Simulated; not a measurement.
# GaP: a relaxation, part 2 of 3

Aim: for GaP, relax the bulk, then relax bulk Ag.

DFT LDA, scalar-relativistic, plane waves, PAW. Earlier steps stand in the parts before.

## (8) Coarse relaxation (Ag)

File input.yaml:

```yaml
crystal:
  lattice:
    - [0.0, 2.05217818, 2.05217818]
    - [2.05217818, 0.0, 2.05217818]
    - [2.05217818, 2.05217818, 0.0]
  atoms:
    - { symbol: Ag, position: [0.0, 0.0, 0.0] }
basis:
  ecutwfc: 420
kpoints:
  mp_grid: { grid: [8, 8, 8] }
hamiltonian:
  xc: lda
scf:
  occupations: { method: gaussian, width: 0.1 }
output:
  forces: true
  stress: true
  eigenvalues: true
relax:
  adjacent_minimum: "off"
  f_tol: 0.05
  max_steps: 80
  cell: { stress_tol: 0.5 }
```

On the command line:

```
dft run input.yaml --threads 4 --pin off --max-ram 8192MiB --backend cpu --events-out ev --progress --plain --runs-dir out
```

What it wrote:

```text
Warning: RAYON_NUM_THREADS=4 ignored (pool sized by the plan → 4); use --threads N
Engine: dft, x86_64-unknown-linux-gnu
Pseudopotentials: kind: paw
Pseudopotential: Ag, paw, valence charge 19, recommended cutoff 420 eV (normal), Ag.paw
Functional definition: SPW92
  exchange = slater_x
  correlation = pw_c
Crystal: 1 atoms, lattice volume = 17.285 Å³
Basis set: ecut = 420 eV, 331 PW (Γ)
Bands: 14, of which v1, the nominal top of the filled ones, is band 10 counted from 1 (9 counted from 0)
Symmetry: 48 space group operations
Space group: Fm-3m (ITA 225), of the structure as read, at distance tolerance 2.6e-5 Å
k-points: 29 of 512
Non-local potential: Ag, projectors of the file, l = 0: 3, l = 1: 2, l = 2: 2, l = 3: 1
PAW form: soft (Blöchl's): semilocal exchange-correlation on the pseudo side does not see the compensation charge
PAW frozen core: Ag, regenerated for the run's functional, and the local potential with it (the file was generated under x = pbe(κ = 0.804, μ = 0.2195149727645171), c = pbe(β = 0.06672455060314922))
PAW one-centre angular grid: Ag, 590 points (default); XC on 64 Gauss nodes
Initial density: superposition of atomic densities (neutral atoms: chi_scale 0, normalization atom), corrected by the library's trained network
Initial wavefunctions: pseudopotential atomic-orbital guess
Functional: x = slater, c = lda
SCF iter   1: F=—  HF=-7458.095008 eV  |F-HF|=—  |Δ(HF+E_count)|=         —  Δρ=1.34e-2  dr2=2.64e-2  ethr=1.77e-3  ⟨swp⟩=4.4  Hψ=2018  notcnv=0
preconditioner: auto → none  [insulator: Δε(μ)=0.454 eV  Ē_g=15.946 eV  σ=0.100 eV  W_gap=0.85  n_scr=8 (ndim 8)  ℏωp=29.6 eV  f_vac=0.000  D(μ)=0.61/eV (n_scr^D=0)  ε∞_Penn≈4.5]
SCF iter   2: F=—  HF=-7458.088732 eV  |F-HF|=—  |Δ(HF+E_count)|=   6.28e-3  Δρ=7.04e-3  dr2=5.48e-3  ethr=1.39e-4  ⟨swp⟩=2.7  Hψ=985  notcnv=0  defer=10
SCF iter   3: F=—  HF=-7458.087035 eV  |F-HF|=—  |Δ(HF+E_count)|=   1.70e-3  Δρ=2.03e-3  dr2=1.36e-4  ethr=2.88e-5  ⟨swp⟩=2.1  Hψ=553  notcnv=0  defer=10
SCF iter   4: F=—  HF=-7458.087017 eV  |F-HF|=—  |Δ(HF+E_count)|=   1.74e-5  Δρ=8.81e-5  dr2=5.44e-7  ethr=7.14e-7  ⟨swp⟩=2.0  Hψ=461  notcnv=0  defer=10
SCF iter   5: F=—  HF=-7458.086990 eV  |F-HF|=—  |Δ(HF+E_count)|=   2.67e-5  Δρ=1.57e-5  dr2=2.25e-8  ethr=2.86e-9  ⟨swp⟩=2.1  Hψ=562  notcnv=0  defer=10
SCF iter   6: F=-7458.086990 eV  HF=-7458.086990 eV  |F-HF|=1.42e-10  |Δ(HF+E_count)|=   3.16e-9  Δρ=1.76e-6  dr2=2.73e-10  ethr=1.19e-10  ⟨swp⟩=2.7  Hψ=1350  notcnv=0
SCF 1 converged in 6 iterations: F = -7458.086990 eV  dr2 = 2.73e-10
relax step   1: F+E_penalty+E_count = -7458.08699047 eV  Δ(F+E_penalty+E_count) = +0.000e0 eV  max|allowed force component| = 0.000e0 eV/Å  Δτ_max = 0.0000 Å  P = -8.014 GPa  Ω = 17.285 Å³  (6 SCF iters, dr2 threshold 1.00e-7 eV, accepted)
Crystal: 1 atoms, lattice volume = 14.974 Å³
Basis set: ecut = 420 eV, 283 PW (Γ)
Initial density: handed on by an earlier stage of this run
Initial wavefunctions: those handed on with the density
iter 1 solved again at ethr=1.72e-4 eV; its pass at ethr=3.10e-3 eV (dr2=3.27e-2 eV) is discarded
SCF iter   1: F=—  HF=-7458.090169 eV  |F-HF|=—  |Δ(HF+E_count)|=         —  Δρ=1.45e-2  dr2=3.27e-2  ethr=1.72e-4  ⟨swp⟩=1.0  Hψ=2748  notcnv=0
preconditioner: auto → none  [insulator: Δε(μ)=0.352 eV  Ē_g=17.443 eV  σ=0.100 eV  W_gap=0.85  n_scr=8 (ndim 8)  ℏωp=31.8 eV  f_vac=0.000  D(μ)=0.61/eV (n_scr^D=0)  ε∞_Penn≈4.3]
SCF iter   2: F=—  HF=-7458.081616 eV  |F-HF|=—  |Δ(HF+E_count)|=   8.55e-3  Δρ=8.12e-3  dr2=4.82e-3  ethr=1.72e-4  ⟨swp⟩=2.1  Hψ=698  notcnv=0
SCF iter   3: F=—  HF=-7458.079998 eV  |F-HF|=—  |Δ(HF+E_count)|=   1.62e-3  Δρ=2.45e-3  dr2=3.77e-4  ethr=2.54e-5  ⟨swp⟩=2.5  Hψ=701  notcnv=0
SCF iter   4: F=—  HF=-7458.079876 eV  |F-HF|=—  |Δ(HF+E_count)|=   1.23e-4  Δρ=1.70e-4  dr2=1.30e-6  ethr=1.98e-6  ⟨swp⟩=2.1  Hψ=512  notcnv=0
SCF iter   5: F=—  HF=-7458.079858 eV  |F-HF|=—  |Δ(HF+E_count)|=   1.78e-5  Δρ=2.36e-5  dr2=5.25e-8  ethr=5.26e-10  ⟨swp⟩=5.0  Hψ=1887  notcnv=0
SCF iter   6: F=-7458.079858 eV  HF=-7458.079858 eV  |F-HF|=1.80e-10  |Δ(HF+E_count)|=   7.11e-9  Δρ=2.07e-6  dr2=2.77e-10  ethr=2.76e-10  ⟨swp⟩=1.7  Hψ=1245  notcnv=0
SCF 2 converged in 6 iterations: F = -7458.079858 eV  dr2 = 2.77e-10
relax step   2: F+E_penalty+E_count = -7458.07985793 eV  Δ(F+E_penalty+E_count) = +7.133e-3 eV  max|allowed force component| = 0.000e0 eV/Å  Δτ_max = 0.0000 Å  P = +12.219 GPa  Ω = 14.974 Å³  energy of the carried Pulay correction = +3.312e-4 eV  (6 SCF iters, dr2 threshold 1.00e-7 eV, rejected (line search))
Crystal: 1 atoms, lattice volume = 16.290 Å³
iter 1 solved again at ethr=6.57e-5 eV; its pass at ethr=3.10e-3 eV (dr2=1.25e-2 eV) is discarded
SCF iter   1: F=—  HF=-7458.122291 eV  |F-HF|=—  |Δ(HF+E_count)|=         —  Δρ=8.43e-3  dr2=1.27e-2  ethr=6.57e-5  ⟨swp⟩=1.0  Hψ=2720  notcnv=0
preconditioner: auto → none  [insulator: Δε(μ)=0.479 eV  Ē_g=16.730 eV  σ=0.100 eV  W_gap=0.85  n_scr=8 (ndim 8)  ℏωp=30.5 eV  f_vac=0.000  D(μ)=0.61/eV (n_scr^D=0)  ε∞_Penn≈4.3]
SCF iter   2: F=—  HF=-7458.119084 eV  |F-HF|=—  |Δ(HF+E_count)|=   3.21e-3  Δρ=5.15e-3  dr2=2.17e-3  ethr=6.57e-5  ⟨swp⟩=2.1  Hψ=642  notcnv=0
SCF iter   3: F=—  HF=-7458.118394 eV  |F-HF|=—  |Δ(HF+E_count)|=   6.89e-4  Δρ=1.52e-3  dr2=1.78e-4  ethr=1.14e-5  ⟨swp⟩=2.5  Hψ=666  notcnv=0
SCF iter   4: F=—  HF=-7458.118330 eV  |F-HF|=—  |Δ(HF+E_count)|=   6.43e-5  Δρ=1.37e-4  dr2=1.03e-6  ethr=9.37e-7  ⟨swp⟩=2.0  Hψ=585  notcnv=0
SCF iter   5: F=—  HF=-7458.118312 eV  |F-HF|=—  |Δ(HF+E_count)|=   1.84e-5  Δρ=6.89e-6  dr2=2.79e-9  ethr=5.42e-9  ⟨swp⟩=3.0  Hψ=679  notcnv=0
SCF iter   6: F=-7458.118312 eV  HF=-7458.118312 eV  |F-HF|=9.09e-12  |Δ(HF+E_count)|=   1.46e-9  Δρ=6.03e-7  dr2=2.31e-11  ethr=5.26e-12  ⟨swp⟩=4.2  Hψ=1326  notcnv=0
SCF 3 converged in 6 iterations: F = -7458.118312 eV  dr2 = 2.31e-11
relax step   3: F+E_penalty+E_count = -7458.11831175 eV  Δ(F+E_penalty+E_count) = -3.132e-2 eV  max|allowed force component| = 0.000e0 eV/Å  Δτ_max = 0.0000 Å  P = -1.573 GPa  Ω = 16.290 Å³  energy of the carried Pulay correction = +1.371e-4 eV  (6 SCF iters, accepted)
Crystal: 1 atoms, lattice volume = 16.064 Å³
iter 1 solved again at ethr=1.59e-6 eV; its pass at ethr=3.10e-3 eV (dr2=3.03e-4 eV) is discarded
SCF iter   1: F=—  HF=-7458.119389 eV  |F-HF|=—  |Δ(HF+E_count)|=         —  Δρ=1.43e-3  dr2=3.55e-4  ethr=1.59e-6  ⟨swp⟩=2.1  Hψ=2592  notcnv=0
preconditioner: auto → none  [insulator: Δε(μ)=0.464 eV  Ē_g=16.788 eV  σ=0.100 eV  W_gap=0.85  n_scr=8 (ndim 8)  ℏωp=30.7 eV  f_vac=0.000  D(μ)=0.61/eV (n_scr^D=0)  ε∞_Penn≈4.3]
SCF iter   2: F=—  HF=-7458.119295 eV  |F-HF|=—  |Δ(HF+E_count)|=   9.43e-5  Δρ=8.51e-4  dr2=5.96e-5  ethr=1.59e-6  ⟨swp⟩=2.1  Hψ=575  notcnv=0
SCF iter   3: F=—  HF=-7458.119264 eV  |F-HF|=—  |Δ(HF+E_count)|=   3.12e-5  Δρ=2.45e-4  dr2=4.36e-6  ethr=3.14e-7  ⟨swp⟩=2.3  Hψ=602  notcnv=0
SCF iter   4: F=-7458.119262 eV  HF=-7458.119262 eV  |F-HF|=3.83e-9  |Δ(HF+E_count)|=   1.53e-6  Δρ=1.91e-5  dr2=1.86e-8  ethr=5.26e-10  ⟨swp⟩=3.0  Hψ=1503  notcnv=0
SCF 4 converged in 4 iterations: F = -7458.119262 eV  dr2 = 1.86e-8
relax step   4: F+E_penalty+E_count = -7458.11926236 eV  Δ(F+E_penalty+E_count) = -9.506e-4 eV  max|allowed force component| = 0.000e0 eV/Å  Δτ_max = 0.0000 Å  P = +0.300 GPa  Ω = 16.064 Å³  energy of the carried Pulay correction = +1.693e-4 eV  (4 SCF iters, dr2 threshold 1.00e-7 eV, accepted)
Initial wavefunctions: pseudopotential atomic-orbital guess (no wavefunctions were taken with the density)
iter 1 solved again at ethr=1.24e-7 eV; its pass at ethr=3.10e-3 eV (dr2=2.36e-5 eV) is discarded
SCF iter   1: F=—  HF=-7458.119061 eV  |F-HF|=—  |Δ(HF+E_count)|=         —  Δρ=1.28e-4  dr2=4.97e-7  ethr=1.24e-7  ⟨swp⟩=2.5  Hψ=2961  notcnv=0
preconditioner: auto → none  [insulator: Δε(μ)=0.466 eV  Ē_g=16.801 eV  σ=0.100 eV  W_gap=0.85  n_scr=8 (ndim 8)  ℏωp=30.7 eV  f_vac=0.000  D(μ)=0.61/eV (n_scr^D=0)  ε∞_Penn≈4.3]
SCF iter   2: F=—  HF=-7458.119058 eV  |F-HF|=—  |Δ(HF+E_count)|=   3.13e-6  Δρ=5.60e-5  dr2=1.50e-7  ethr=2.62e-9  ⟨swp⟩=2.0  Hψ=683  notcnv=0
SCF iter   3: F=—  HF=-7458.119058 eV  |F-HF|=—  |Δ(HF+E_count)|=   1.59e-8  Δρ=2.58e-5  dr2=2.11e-8  ethr=7.91e-10  ⟨swp⟩=2.6  Hψ=563  notcnv=0
SCF iter   4: F=-7458.119058 eV  HF=-7458.119058 eV  |F-HF|=1.67e-10  |Δ(HF+E_count)|=   2.68e-9  Δρ=2.72e-6  dr2=1.67e-10  ethr=5.26e-12  ⟨swp⟩=2.3  Hψ=1519  notcnv=0
SCF 5 converged in 4 iterations: F = -7458.119058 eV  dr2 = 1.67e-10
relax step   5: F+E_penalty+E_count = -7458.11905824 eV  Δ(F+E_penalty+E_count) = +2.041e-4 eV  max|allowed force component| = 0.000e0 eV/Å  Δτ_max = 0.0000 Å  P = +0.309 GPa  Ω = 16.064 Å³  stress off target by 3.09e-1 GPa  SCF on the basis re-selected at this cell (its energy is not comparable with the rows above)  (4 SCF iters)
basis re-selected at this cell: Δ(F+E_penalty+E_count) = +2.041e-4 eV, ΔP = +0.009 GPa vs the last step (what re-selecting the basis moved, of the pressure what is left beyond the Pulay correction that the steps carried, after the strain that the cell walked since its last selection, with what the two solves' SCF thresholds leave and, on support functions, any second-order correction that the steps lacked; it is no measure of the basis error at this ecutwfc). This SCF's stress stands 3.09e-1 GPa from its target on what of the cell is left free (relax.cell.stress_tol is 5.00e-1 GPa) and its largest allowed force component is 0.00e0 eV/Å (relax.f_tol is 5.00e-2 eV/Å): within both
SCF converged after 4 iterations
Free energy (F): -7458.119058 eV
Harris-Foulkes:  -7458.119058 eV  (|F-HF|=1.67e-10)
Internal energy: -7458.116025 eV  (E = F + TS)
E sigma→0 (E₀):  -7458.117541 eV
Entropy (-TS):   -0.003034 eV (-3.034 meV/atom)
Fermi energy:    18.191042 eV
--- Per-component energies (eV) ---
  E_band       = -216.809312
  E_kinetic    = 528.393753
  E_local      = -2104.525145  (includes V_loc(G=0)·N_el)
  E_nonlocal   = 86.247667
  E_hartree    = 960.684536
  E_xc         = -184.304545
  E_vxc        = -235.421206  (∫ρ·V_xc dr)
  E_paw        = -3770.105256  (= ΣΔE_a)
  E_vpaw       = -412.873615  (= ΣTr[D̂ρ^β])
  E_aug_tail   = 0.000240  (compensation charges beyond the density's cutoff)
  E_ewald      = -2975.232082
  E_core_change = 0.724807  (= ΣΔE_core)
  E_smearing   = -0.003034  (= −TS)
  E_closure    = -0.000000  (closes the sum)
  Σ components = -7458.119058   (vs F -7458.119058, Δ=0.00e0)
--- Forces (eV/Å), atoms counted from 1 ---
  atom   1  Ag     0.00000000     0.00000000     0.00000000
  max |Σ_I F_I| component: 6.16e-32 eV/Å
--- Stress (GPa, compression-positive) ---
        0.308778       0.000000       0.000000
        0.000000       0.308778      -0.000000
        0.000000       0.000000       0.308778
  P = ⅓ Tr σ = 0.3088 GPa (3.088 kbar)
--- Band table (eV; the first three rows and the last of 29) ---
  k-point 0: bands = ["-73.5441", "-36.9787", "-36.9787", "-36.9787", "10.0343", "13.3789", "13.3789", "13.3789", "14.5543", "14.5543", "34.3433", "38.1902", "38.1902", "38.1902"]
  k-point 1: bands = ["-73.5407", "-37.0097", "-36.9833", "-36.9833", "10.5312", "13.2745", "13.5110", "13.5110", "14.5138", "14.5138", "34.1352", "35.6694", "38.4821", "38.4821"]
  k-point 2: bands = ["-73.5325", "-37.0841", "-36.9944", "-36.9944", "11.5207", "13.5598", "13.6043", "13.6043", "14.6888", "14.6888", "29.8964", "35.0552", "38.6057", "38.6057"]
  k-point 28: bands = ["-73.5133", "-37.1187", "-37.1187", "-37.0601", "12.3695", "13.0521", "13.0521", "14.5465", "15.6845", "24.5015", "24.5015", "25.6051", "26.9214", "41.4071"]
--- Relaxed structure (4 steps of the walk, 3 accepted, 1 SCFs on fresh bases) ---
  F+E_penalty+E_count = -7458.11905824 eV   max|allowed force component| = 0.000e0 eV/Å   (the final SCF, on the basis selected at the relaxed cell)
  cell:  # Å, volume = 16.0636 Å³
    - [-8.598440305511308e-35, 2.002647152228063, 2.002647152228063]
    - [2.002647152228063, -7.006136545231432e-35, 2.002647152228063]
    - [2.002647152228063, 2.002647152228063, -2.1973791891862235e-34]
  atoms:
    - { symbol: Ag, position: [0.0, 0.0, 0.0] }
```

Wall time 4 s (4 threads of AMD EPYC (Zen 3), shared host); peak memory 0.3 GiB.

The steps of the relaxation:

| step | energy from step 1 (eV/cell) | largest force component (eV/Å) | pressure (GPa) | volume (Å³) |
| --- | --- | --- | --- | --- |
| 1 | 0.0000 | 0.0000 | -8.01 | 17.29 |
| 2 | 0.0071 | 0.0000 | 12.22 | 14.97 |
| 3 | -0.0313 | 0.0000 | -1.57 | 16.29 |
| 4 | -0.0323 | 0.0000 | 0.30 | 16.06 |
| 5 | -0.0321 | 0.0000 | 0.31 | 16.06 |

Step 1 is the start. Step 5 repeats the geometry before it on a plane-wave basis chosen anew for that cell, so its energy need not be comparable with the rows above. Step 2 was tried and not accepted.

Lengths and angles in the start's conventional setting:

|  | before | after | change |
| --- | --- | --- | --- |
| a (Å) | 4.104 | 4.005 | -2.4 % |
| b (Å) | 4.104 | 4.005 | -2.4 % |
| c (Å) | 4.104 | 4.005 | -2.4 % |
| volume (Å³/atom) | 17.29 | 16.06 | -7.1 % |
| shortest distance (Å) | 2.902 | 2.832 | -2.4 % |
| space group (0.01 Å) | Fm-3m | Fm-3m | same |

The run keeps the 48 symmetry operations of the start, so it could not have lowered the symmetry.

(Part 2 of 3 ends here.)
